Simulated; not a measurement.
# A point defect in Si: Te on a Si site, part 2 of 3

A defect calculation: Te on a Si site in Si, supercell of 32 sites, in the charges +2, +1, 0.

DFT PBE, scalar-relativistic, plane waves, PAW. Earlier steps stand in the parts before.

## (6) Screening of the host, by linear response

Contents of input.yaml:

```yaml
crystal:
  lattice:
    - [0.0, 2.7350468771, 2.7350468771]
    - [2.7350468771, 0.0, 2.7350468771]
    - [2.7350468771, 2.7350468771, 0.0]
  atoms:
    - { symbol: Si, position: [0.75, 0.75, 0.75] }
    - { symbol: Si, position: [0.5, 0.5, 0.5] }
basis:
  ecutwfc: 420
kpoints:
  mp_grid: { grid: [8, 8, 8] }
hamiltonian:
  xc: pbe
scf:
  occupations: { method: fixed }
output: {}
phonons:
  method: dfpt
  dielectric: true
  rigid_motions: translations
```

The run is started by

```
$ dft run input.yaml --threads 4 --pin off --max-ram 8192MiB --backend cpu --events-out ev --progress --plain --runs-dir out
```

The program printed:

```text
Warning: RAYON_NUM_THREADS=4 ignored (pool sized by the plan → 4); use --threads N
Engine: dft, x86_64-unknown-linux-gnu
Pseudopotentials: kind: paw
Pseudopotential: Si, paw, valence charge 4, recommended cutoff 420 eV (normal), Si.paw
Functional definition: PBE
  parameter kappa = 0.804
  parameter beta = 0.06672455060314922
  exchange = pbe_x(kappa = kappa, mu = beta*pi^2/3)
  correlation = pbe_c(beta = beta)
Crystal: 2 atoms, lattice volume = 40.919 Å³
Basis set: ecut = 420 eV, 821 PW (Γ), exchange–correlation on 64×64×64 points (8 copies of the dense FFT grid, shifted against one another)
Bands: 8, of which v1, the nominal top of the filled ones, is band 4 counted from 1 (3 counted from 0)
Symmetry: 48 space group operations
k-points: 95 of 512 (irreducible under 4 space group operations, time reversal used)
Non-local potential: Si, projectors of the file, l = 0: 2, l = 1: 2, l = 2: 2
PAW form: soft (Blöchl's): semilocal exchange-correlation on the pseudo side does not see the compensation charge
PAW one-centre angular grid: Si, 110 points (default); XC on 64 Gauss nodes
Initial density: superposition of atomic densities (neutral atoms: chi_scale 0, normalization atom), corrected by the library's trained network
Initial wavefunctions: pseudopotential atomic-orbital guess
Functional: x = pbe(κ = 0.804, μ = 0.2195149727645171), c = pbe(β = 0.06672455060314922)
SCF iter   1: F=—  HF=-1271.616113 eV  |F-HF|=—  |Δ(HF+E_count)|=         —  Δρ=1.24e-3  dr2=3.95e-4  ethr=1.77e-3  ⟨swp⟩=4.3  Hψ=5471  notcnv=0  defer=169
preconditioner: auto → none  [insulator: Δε(μ)=0.647 eV  Ē_g=9.378 eV  n_scr=8 (ndim 8)  ℏωp=16.4 eV  f_vac=0.000  ε∞_Penn≈4.1]
SCF iter   2: F=—  HF=-1271.616449 eV  |F-HF|=—  |Δ(HF+E_count)|=   3.36e-4  Δρ=5.14e-4  dr2=6.10e-5  ethr=4.94e-6  ⟨swp⟩=2.1  Hψ=2021  notcnv=0  defer=180
SCF iter   3: F=—  HF=-1271.616495 eV  |F-HF|=—  |Δ(HF+E_count)|=   4.58e-5  Δρ=9.36e-5  dr2=2.27e-6  ethr=7.62e-7  ⟨swp⟩=2.0  Hψ=1140  notcnv=0  defer=169
SCF iter   4: F=—  HF=-1271.616497 eV  |F-HF|=—  |Δ(HF+E_count)|=   2.17e-6  Δρ=1.22e-5  dr2=4.08e-8  ethr=2.84e-8  ⟨swp⟩=2.0  Hψ=1140  notcnv=0  defer=56
SCF iter   5: F=—  HF=-1271.616497 eV  |F-HF|=—  |Δ(HF+E_count)|=   4.90e-7  Δρ=1.04e-6  dr2=1.68e-10  ethr=5.09e-10  ⟨swp⟩=2.9  Hψ=1161  notcnv=0  defer=26
SCF iter   6: F=-1271.616497 eV  HF=-1271.616497 eV  |F-HF|=2.27e-13  |Δ(HF+E_count)|=  3.77e-10  Δρ=2.68e-8  dr2=2.58e-13  ethr=1.25e-12  ⟨swp⟩=7.6  Hψ=4780  notcnv=0
SCF 1 converged in 6 iterations: F = -1271.616497 eV  dr2 = 2.58e-13
NSCF: frozen V_eff on 34 k-points
DFPT response loops at Γ: preconditioner auto → none (the input reference at scf.mixing.eps_inf says where Resta's filter doesn't serve); β = 0.50; Broyden in place of MSR1
── the response to a field inside a basis, on 8×8×8 k-points: an SCF that follows is theirs, and a resumed run solves both again ──
Bands: 5, of which v1, the nominal top of the filled ones, is band 4 counted from 1 (3 counted from 0)
k-points: 60 of 512 (irreducible under 12 space group operations)
[... 2 lines left out ...]
Eigensolver: Dense (60 Hₖ)
[... 4 lines left out ...]
SCF 1 converged in 3 iterations: F = -1271.620017 eV  dr2 = 5.78e-9
DFPT response loops at Γ: mixed as the last ones told, above
WARN: field response: ε∞ stands inside a basis, on 8×8×8 points; the force constants stand on the 8×8×8 k-mesh, whose period is 11.16 times the interband length at k = (0.0000, 0.0000, 0.0000), direct gap 2.551 eV, under 14: take them and everything formed from them as unconverged, and compare with a denser kpoints.mp_grid
SCF converged after 6 iterations
Free energy (F): -1271.616497 eV
Harris-Foulkes:  -1271.616497 eV  (|F-HF|=2.27e-13)
Internal energy: -1271.616497 eV  (E = F + TS)
E sigma→0 (E₀):  -1271.616497 eV
Fermi energy:    6.005167 eV
--- Per-component energies (eV) ---
  E_band       = 8.031159
  E_kinetic    = 80.156525
  E_local      = -56.161363  (includes V_loc(G=0)·N_el)
  E_nonlocal   = 51.743673
  E_hartree    = 15.187323
  E_xc         = -110.122672
  E_vxc        = -93.154805  (∫ρ·V_xc dr)
  E_paw        = -1025.533991  (= ΣΔE_a)
  E_vpaw       = -4.927527  (= ΣTr[D̂ρ^β])
  E_aug_tail   = 0.000013  (compensation charges beyond the density's cutoff)
  E_ewald      = -226.886004
  E_smearing   = -0.000000  (= −TS)
  E_closure    = 0.000000  (closes the sum)
  Σ components = -1271.616497   (vs F -1271.616497, Δ=0.00e0)
--- Band table (eV; the first three rows and the last of 95) ---
  k-point 0: bands = ["-5.8086", "6.0052", "6.0052", "6.0052", "8.5564", "8.5564", "8.5564", "9.1216"]
  k-point 1: bands = ["-5.6083", "4.4126", "5.7223", "5.7223", "8.4404", "8.9720", "8.9720", "10.5251"]
  k-point 2: bands = ["-5.0242", "2.1175", "5.2593", "5.2593", "7.9566", "9.4903", "9.4903", "12.7442"]
  k-point 94: bands = ["-1.5884", "-1.5884", "2.2449", "2.2449", "10.2743", "10.2743", "10.9285", "10.9285"]
--- Phonons (Γ-DFPT): 1 representative perturbation + reference, on 95 of 512 k-points (Σ response iterations 3) ---
  k mesh reduced under 4 symmetry operations, with k and −k counted as one. Each operation leaves every solved perturbation unchanged. A smaller set is not considered because the run solves the response to a homogeneous field
  ASR residual: 1.196e-6 → 0.000e0 eV/Å²; symmetrization residual: 2.109e-14 eV/Å²
  ASR residual per site (eV/Å²): 1.20e-6 1.20e-6
  Γ frequencies (cm⁻¹): 0.00 0.00 0.00 502.96 502.96 502.96
  ε∞ (high-frequency dielectric tensor):
       12.982324     0.000000    -0.000000
        0.000000    12.982324    -0.000000
       -0.000000    -0.000000    12.982324
  ε⁰ (static dielectric tensor: ions relaxed, cell fixed):
       12.982324     0.000000    -0.000000
        0.000000    12.982324    -0.000000
       -0.000000    -0.000000    12.982324
  ε⁰ − ε∞ (ionic part):
        0.000000    -0.000000    -0.000000
       -0.000000     0.000000     0.000000
       -0.000000     0.000000     0.000000
  softest optical mode at Γ: 502.96 cm⁻¹; the repairs (sum rule, projections) moved no ω² at Γ by more than (0.11 cm⁻¹)²
  Born effective charges Z* (e; rows j = field, columns β = displacement):
    site 0:
        -0.00000    0.00000   -0.00000
         0.00000    0.00000    0.00000
         0.00000   -0.00000   -0.00000
    site 1:
         0.00000    0.00000    0.00000
        -0.00000   -0.00000   -0.00000
        -0.00000    0.00000    0.00000
  Z* charge neutrality: 8.703e-4 e pre-enforcement
  solved inside a basis spanned on kpoints, on 8×8×8 k-points, its susceptibility summed on 12×12×12: ε∞ is read to err by 4.4e-2, Z* by 4.7e-3 e (field_mesh: kpoints solves on kpoints)
  optical modes at Γ without the LO–TO term, one row a degenerate level:
      ω (cm⁻¹)  modes    IR ((D/Å)²/amu)
        502.96      3             0.0000
  optical modes at Γ + LO–TO along q̂ = [1.0000, 0.0000, 0.0000]:
      ω (cm⁻¹)  modes    IR ((D/Å)²/amu)
        502.96      3             0.0000
  optical modes at Γ + LO–TO along q̂ = [0.0000, 1.0000, 0.0000]:
      ω (cm⁻¹)  modes    IR ((D/Å)²/amu)
        502.96      3             0.0000
  optical modes at Γ + LO–TO along q̂ = [0.0000, 0.0000, 1.0000]:
      ω (cm⁻¹)  modes    IR ((D/Å)²/amu)
        502.96      3             0.0000
```

It took 7.3 s on 4 threads of Intel Xeon at 2.70GHz, shared host; peak memory 0.47 GiB.

The static tensor (mean 12.98) goes into the defect inputs, where it screens the image charges.

## (7) The perfect supercell

Contents of input.yaml:

```yaml
crystal:
  lattice:
    - [5.4700937543, 5.4700937543, -5.4700937543]
    - [-5.4700937543, 5.4700937543, 5.4700937543]
    - [5.4700937543, -5.4700937543, 5.4700937543]
  atoms:
    - { symbol: Si, position: [0.5, 0.75, 1.0] }
    - { symbol: Si, position: [0.25, 0.75, 0.25] }
    - { symbol: Si, position: [0.0, 0.75, 0.5] }
    - { symbol: Si, position: [0.5, 1.0, 0.75] }
    - { symbol: Si, position: [0.75, 0.75, 0.75] }
    - { symbol: Si, position: [0.25, 1.0, 1.0] }
    - { symbol: Si, position: [0.0, 0.0, 0.25] }
    - { symbol: Si, position: [0.5, 0.25, 0.5] }
    - { symbol: Si, position: [0.75, 0.0, 0.5] }
    - { symbol: Si, position: [0.25, 0.25, 0.75] }
    - { symbol: Si, position: [0.0, 0.25, 0.0] }
    - { symbol: Si, position: [0.5, 0.5, 0.25] }
    - { symbol: Si, position: [0.75, 0.25, 0.25] }
    - { symbol: Si, position: [0.25, 0.5, 0.5] }
    - { symbol: Si, position: [0.0, 0.5, 0.75] }
    - { symbol: Si, position: [0.75, 0.5, 0.0] }
    - { symbol: Si, position: [0.25, 0.5, 0.75] }
    - { symbol: Si, position: [0.0, 0.5, 0.0] }
    - { symbol: Si, position: [0.75, 0.5, 0.25] }
    - { symbol: Si, position: [0.25, 0.75, 0.5] }
    - { symbol: Si, position: [0.5, 0.5, 0.5] }
    - { symbol: Si, position: [0.0, 0.75, 0.75] }
    - { symbol: Si, position: [0.75, 0.75, 0.0] }
    - { symbol: Si, position: [0.25, 0.0, 0.25] }
    - { symbol: Si, position: [0.5, 0.75, 0.25] }
    - { symbol: Si, position: [0.0, 0.0, 0.5] }
    - { symbol: Si, position: [0.75, 0.0, 0.75] }
    - { symbol: Si, position: [0.25, 0.25, 0.0] }
    - { symbol: Si, position: [0.5, 0.0, 0.0] }
    - { symbol: Si, position: [0.0, 0.25, 0.25] }
    - { symbol: Si, position: [0.75, 0.25, 0.5] }
    - { symbol: Si, position: [0.5, 0.25, 0.75] }
basis:
  ecutwfc: 420
  xc_grid: 2
kpoints:
  mp_grid: { grid: [1, 1, 1], shift: [0.0, 0.0, 0.0] }
hamiltonian:
  xc: pbe
scf:
  occupations: { method: gaussian, width: 0.01 }
output:
  forces: true
  stress: true
  eigenvalues: true
```

The run is started by

```
$ dft run input.yaml --threads 4 --pin off --max-ram 8192MiB --backend cpu --events-out ev --progress --plain --runs-dir out
```

The program printed, shortened:

```text
Warning: RAYON_NUM_THREADS=4 ignored (pool sized by the plan → 4); use --threads N
[...]
[... 3 set-up lines as earlier in the session ...]
[...]
Crystal: 32 atoms, lattice volume = 654.703 Å³
Basis set: ecut = 420 eV, 12839 PW (Γ), exchange–correlation on 128×128×128 points (8 copies of the dense FFT grid, shifted against one another)
[...]
  atom   4  Si    -0.00000000    -0.00000000     0.00000000
  atom   5  Si     0.00000000     0.00000000    -0.00000000
  atom   6  Si     0.00000000    -0.00000000     0.00000000
  atom   7  Si     0.00000000    -0.00000000     0.00000000
  atom   8  Si    -0.00000000    -0.00000000    -0.00000000
[...]
--- Stress (GPa, compression-positive) ---
        1.055190      -0.000000      -0.000000
        0.000000       1.055190      -0.000000
       -0.000000       0.000000       1.055190
  P = ⅓ Tr σ = 1.0552 GPa (10.552 kbar)
--- Band table (eV) ---
[...]
```

Run time: 2.4 s. Hardware: 4 threads of Intel Xeon at 2.70GHz, shared host; peak memory 0.59 GiB.

The supercell's rows, in vectors of the relaxed cell: -1 -1 3; 3 -1 -1; -1 3 -1.

## (8) The defect cell

The atom at (0.500, 0.750, 0.000) of the supercell is replaced. A small random displacement (spread 0.06 Å) lets the symmetry of the site break. Its neighbours are 4 Si at 2.37 Å.

## (9) Relaxing the defect, charge 0

input.yaml, as its differences from that of step 7:

```diff
@@ -6,3 +6,3 @@
   atoms:
-    - { symbol: Si, position: [0.5, 0.75, 1.0] }
+    - { symbol: Te, position: [0.4993461939, 0.7506975433, 1.0133725998] }
     - { symbol: Si, position: [0.25, 0.75, 0.25] }
@@ -22,3 +22,3 @@
     - { symbol: Si, position: [0.75, 0.5, 0.0] }
-    - { symbol: Si, position: [0.25, 0.5, 0.75] }
+    - { symbol: Si, position: [0.2488568383, 0.4975924377, 0.7539236548] }
     - { symbol: Si, position: [0.0, 0.5, 0.0] }
@@ -28,5 +28,5 @@
     - { symbol: Si, position: [0.0, 0.75, 0.75] }
-    - { symbol: Si, position: [0.75, 0.75, 0.0] }
+    - { symbol: Si, position: [0.7448030536, 0.7457135369, -0.0177444325] }
     - { symbol: Si, position: [0.25, 0.0, 0.25] }
-    - { symbol: Si, position: [0.5, 0.75, 0.25] }
+    - { symbol: Si, position: [0.5124714305, 0.7493124473, 0.268341238] }
     - { symbol: Si, position: [0.0, 0.0, 0.5] }
@@ -34,3 +34,3 @@
     - { symbol: Si, position: [0.25, 0.25, 0.0] }
-    - { symbol: Si, position: [0.5, 0.0, 0.0] }
+    - { symbol: Si, position: [0.4993687461, -0.0050851572, -0.0043976658] }
     - { symbol: Si, position: [0.0, 0.25, 0.25] }
@@ -38,2 +38,10 @@
     - { symbol: Si, position: [0.5, 0.25, 0.75] }
+  host:
+    lattice:
+      - [0.0, 2.7350468771, 2.7350468771]
+      - [2.7350468771, 0.0, 2.7350468771]
+      - [2.7350468771, 2.7350468771, 0.0]
+    atoms:
+      - { symbol: Si, position: [0.75, 0.75, 0.75] }
+      - { symbol: Si, position: [0.5, 0.5, 0.5] }
 basis:
@@ -49,3 +57,10 @@
   forces: true
-  stress: true
+  stress: false
   eigenvalues: true
+  charged_corrections:
+    defect_position: [0.5, 0.75, 1.0]
+    epsilon: [[12.9823, 0.0, 0.0], [0.0, 12.9823, 0.0], [0.0, 0.0, 12.9823]]
+relax:
+  adjacent_minimum: "off"
+  f_tol: 0.025
+  max_steps: 45
```

The run is started by

```
$ dft run input.yaml --threads 4 --pin off --max-ram 8192MiB --backend cpu --events-out ev --progress --plain --runs-dir out
```

The program printed, shortened:

```text
Warning: RAYON_NUM_THREADS=4 ignored (pool sized by the plan → 4); use --threads N
[...]
[... 1 set-up line as earlier in the session ...]
Pseudopotential: Te, paw, valence charge 16, recommended cutoff 420 eV (normal), Te.paw
[... 2 set-up lines as earlier in the session ...]
[...]
Crystal: 32 atoms, lattice volume = 654.703 Å³
[...]
relax step   1: F+E_penalty+E_count = -26682.14606459 eV  Δ(F+E_penalty+E_count) = +0.000e0 eV  max|allowed force component| = 2.864e0 eV/Å  Δτ_max = 0.0000 Å  (8 SCF iters, dr2 threshold 1.56e-5 eV, accepted)
[...]
relax step   7: F+E_penalty+E_count = -26684.89658398 eV  Δ(F+E_penalty+E_count) = -8.513e-3 eV  max|allowed force component| = 6.351e-2 eV/Å  Δτ_max = 0.1000 Å  (7 SCF iters, accepted)
[...]
relax step   8: F+E_penalty+E_count = -26684.91806989 eV  Δ(F+E_penalty+E_count) = -2.149e-2 eV  max|allowed force component| = 1.127e-1 eV/Å  Δτ_max = 0.1500 Å  (7 SCF iters, accepted)
```

## (10) The output, continued: Te on a Si site (a), charge +0, atoms relaxed at the host's cell

Output, continued, shortened:

```text
SCF iter   1: F=—  HF=-26684.932530 eV  |F-HF|=—  |Δ(HF+E_count)|=         —  Δρ=8.17e-4  dr2=5.59e-3  ethr=4.42e-5  ⟨swp⟩=3.0  Hψ=211  notcnv=0  defer=27
[...]
relax step   9: F+E_penalty+E_count = -26684.93180758 eV  Δ(F+E_penalty+E_count) = -1.374e-2 eV  max|allowed force component| = 1.118e-1 eV/Å  Δτ_max = 0.0677 Å  (4 SCF iters, dr2 threshold 1.27e-5 eV, accepted)
[...]
    - { symbol: Si, position: [0.250223997857386, 0.2525814316378928, -0.005881526113821747] }
    - { symbol: Si, position: [0.500254055937388, 0.022003628682696258, -0.010427742884138669] }
    - { symbol: Si, position: [0.001922569857561282, 0.25136279738740763, 0.2571805263243114] }
    - { symbol: Si, position: [0.7472086505284674, 0.2464530731200889, 0.49110254664692704] }
    - { symbol: Si, position: [0.5001531643710921, 0.24804908408568135, 0.7554903334379871] }
```

Run time: 41 s. Hardware: 4 threads of Intel Xeon at 2.70GHz, shared host; peak memory 0.66 GiB.

Step by step:

```csv
step,energy from step 1 (eV/cell),largest force component (eV/Å)
1,0.0000,2.8641
2,-2.0634,1.4544
3,-2.6996,0.2652
4,-2.7261,0.2068
5x,-2.7219,0.1259
6,-2.7420,0.0333
7,-2.7505,0.0635
8,-2.7720,0.1127
9,-2.7857,0.1118
10,-2.8011,0.1155
11,-2.8223,0.0957
12,-2.8264,0.0559
13,-2.8280,0.0095
14,-2.8280,0.0095
```

Step 1 is the start. Step 14 solves the same geometry again. 1 step was tried and not accepted (marked x).

Largest move: Si25, 1.02 Å.

## (11) Relaxing the defect, charge +1

The start is the relaxed geometry of the nearest charge, nudged a little.

Contents of input.yaml:

```yaml
crystal:
  lattice:
    - [5.4700937543, 5.4700937543, -5.4700937543]
    - [-5.4700937543, 5.4700937543, 5.4700937543]
    - [5.4700937543, -5.4700937543, 5.4700937543]
  atoms:
    - { symbol: Te, position: [0.4998232414, 0.7500018106, 1.0308269784], spin: 0.2 }
    - { symbol: Si, position: [0.2413871213, 0.7496165964, 0.2463337642] }
    - { symbol: Si, position: [-0.0039227038, 0.7497594939, 0.5058410706] }
    - { symbol: Si, position: [0.5001822893, 0.996052608, 0.737602463] }
    - { symbol: Si, position: [0.7466739296, 0.7496010173, 0.7376453149] }
    - { symbol: Si, position: [0.2500393098, 1.0031757037, 0.9958322956] }
    - { symbol: Si, position: [0.0037681831, -0.0001660418, 0.2459866582] }
    - { symbol: Si, position: [0.5001411112, 0.2455851458, 0.5058050489] }
    - { symbol: Si, position: [0.7586080786, 0.0080792626, 0.505010364] }
    - { symbol: Si, position: [0.2466353064, 0.2459306818, 0.7422758107] }
    - { symbol: Si, position: [0.0042169554, 0.2538326549, 0.0098834476] }
    - { symbol: Si, position: [0.5001472232, 0.4908034713, 0.2463395992] }
    - { symbol: Si, position: [0.7504492313, 0.2533248198, 0.246045194] }
    - { symbol: Si, position: [0.253984844, 0.5034015225, 0.4912657458] }
    - { symbol: Si, position: [-0.0035464652, 0.4959913743, 0.7421813459] }
    - { symbol: Si, position: [0.7535928309, 0.4994851159, -0.0041592873] }
    - { symbol: Si, position: [0.2276482931, 0.4766550491, 0.7184319055], spin: 0.2 }
    - { symbol: Si, position: [0.0030686321, 0.4998245572, -0.0059043407] }
    - { symbol: Si, position: [0.7501006389, 0.5024694506, 0.2441069714] }
    - { symbol: Si, position: [0.2437876916, 0.7497221802, 0.4940279362] }
    - { symbol: Si, position: [0.5003155583, 0.4933080988, 0.4940662977] }
    - { symbol: Si, position: [-0.0012743138, 0.7495930116, 0.7555587639] }
    - { symbol: Si, position: [0.7706511192, 0.7483496708, -0.015790089], spin: 0.2 }
    - { symbol: Si, position: [0.2529720727, -0.0005080842, 0.2440253706] }
    - { symbol: Si, position: [0.5036362093, 0.7490866617, 0.3764690753], spin: 0.2 }
    - { symbol: Si, position: [-0.0029216421, -0.0031701349, 0.4911798486] }
    - { symbol: Si, position: [0.756562333, 0.0059698848, 0.7505116218] }
    - { symbol: Si, position: [0.2502239979, 0.2525814316, -0.0058815261] }
    - { symbol: Si, position: [0.5000646798, 0.0204780815, -0.0117470426], spin: 0.2 }
    - { symbol: Si, position: [0.0019225699, 0.2513627974, 0.2571805263] }
    - { symbol: Si, position: [0.7472086505, 0.2464530731, 0.4911025466] }
    - { symbol: Si, position: [0.5001531644, 0.2480490841, 0.7554903334] }
  host:
    lattice:
      - [0.0, 2.7350468771, 2.7350468771]
      - [2.7350468771, 0.0, 2.7350468771]
      - [2.7350468771, 2.7350468771, 0.0]
    atoms:
      - { symbol: Si, position: [0.75, 0.75, 0.75] }
      - { symbol: Si, position: [0.5, 0.5, 0.5] }
total_charge: 1
basis:
  ecutwfc: 420
  xc_grid: 2
kpoints:
  mp_grid: { grid: [1, 1, 1], shift: [0.0, 0.0, 0.0] }
hamiltonian:
  xc: pbe
scf:
  occupations: { method: gaussian, width: 0.01 }
output:
  forces: true
  stress: false
  eigenvalues: true
  populations: true
  charged_corrections:
    defect_position: [0.5, 0.75, 1.0]
    epsilon: [[12.9823, 0.0, 0.0], [0.0, 12.9823, 0.0], [0.0, 0.0, 12.9823]]
magnetization:
  spin_polarized: true
relax:
  adjacent_minimum: "off"
  f_tol: 0.025
  max_steps: 45
```

The run is started by

```
$ dft run input.yaml --threads 4 --pin off --max-ram 8192MiB --backend cpu --events-out ev --progress --plain --runs-dir out
```

The program printed, shortened:

```text
Warning: RAYON_NUM_THREADS=4 ignored (pool sized by the plan → 4); use --threads N
[...]
[... 4 set-up lines as earlier in the session ...]
[...]
Crystal: 32 atoms, lattice volume = 654.703 Å³
[...]
spin=Collinear: Resta preconditioning applied to the charge; magnetization (m = ρ↑ − ρ↓) channel mixes plain (no charge-response kernel on spin).
[...]
SCF iter   3: F=—  HF=-26691.323050 eV  |F-HF|=—  |Δ(HF+E_count)|=   6.62e-5  Δρ=3.15e-5 (↑3.15e-5 ↓2.94e-5)  dr2=1.45e-5  dr2_m=1.12e-6  M=1.000 μB ∫|m|=1.108 μB  β_m=0.72  ethr=3.97e-7  ⟨swp⟩=2.0  Hψ=287  notcnv=0  defer=54
```

[end of part 2 of 3]
